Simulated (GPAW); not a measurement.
**Zr4C5 in GPAW: the effect of functional**

Slab: Zr4C5, a slab with vacuum.

```
CELL_PARAMETERS angstrom
3.32370 0.00000 0.00000
-1.66185 2.87841 0.00000
0.00000 0.00000 25.85516
ATOMIC_POSITIONS crystal
C 0.66667 0.33333 0.29008
Zr 0.00000 0.00000 0.34256
C 0.33333 0.66667 0.39504
Zr 0.66667 0.33333 0.44752
C 0.00000 0.00000 0.50000
Zr 0.33333 0.66667 0.55248
C 0.66667 0.33333 0.60496
Zr 0.00000 0.00000 0.65744
C 0.33333 0.66667 0.70992
```

| Item | Value |
| --- | --- |
| Program | GPAW 26.7.0 |
| Cutoff | 600 eV |
| Basis | pw |
| k mesh | 7 × 7 × 1 |
| Occupations | fermi-dirac, width 0.05 eV |
| Spin | no spin polarisation |
| Task of each run | relaxation of the atoms |

The series moves functional from these settings.

```csv
functional,work function top (eV),dipole z (e·Å),work function bottom (eV)
LDA,?,?,?
PBE,6.814,-0.00066,6.793
PBEsol,6.839,-0.00147,6.816
RPBE,6.725,-0.00208,6.694
```

Question: What does the run at LDA give?

Answer: Work function top (eV) 6.997; dipole z (e·Å) 0.00093; work function bottom (eV) 7.016.

Caveat: the real-space grid changes only in steps as the cell moves.

Cost: the GPAW run behind this (9 atoms in its input) needed 81 min (wall time) on one thread of AMD EPYC 7R43 (Zen 3). The host was shared with other jobs.
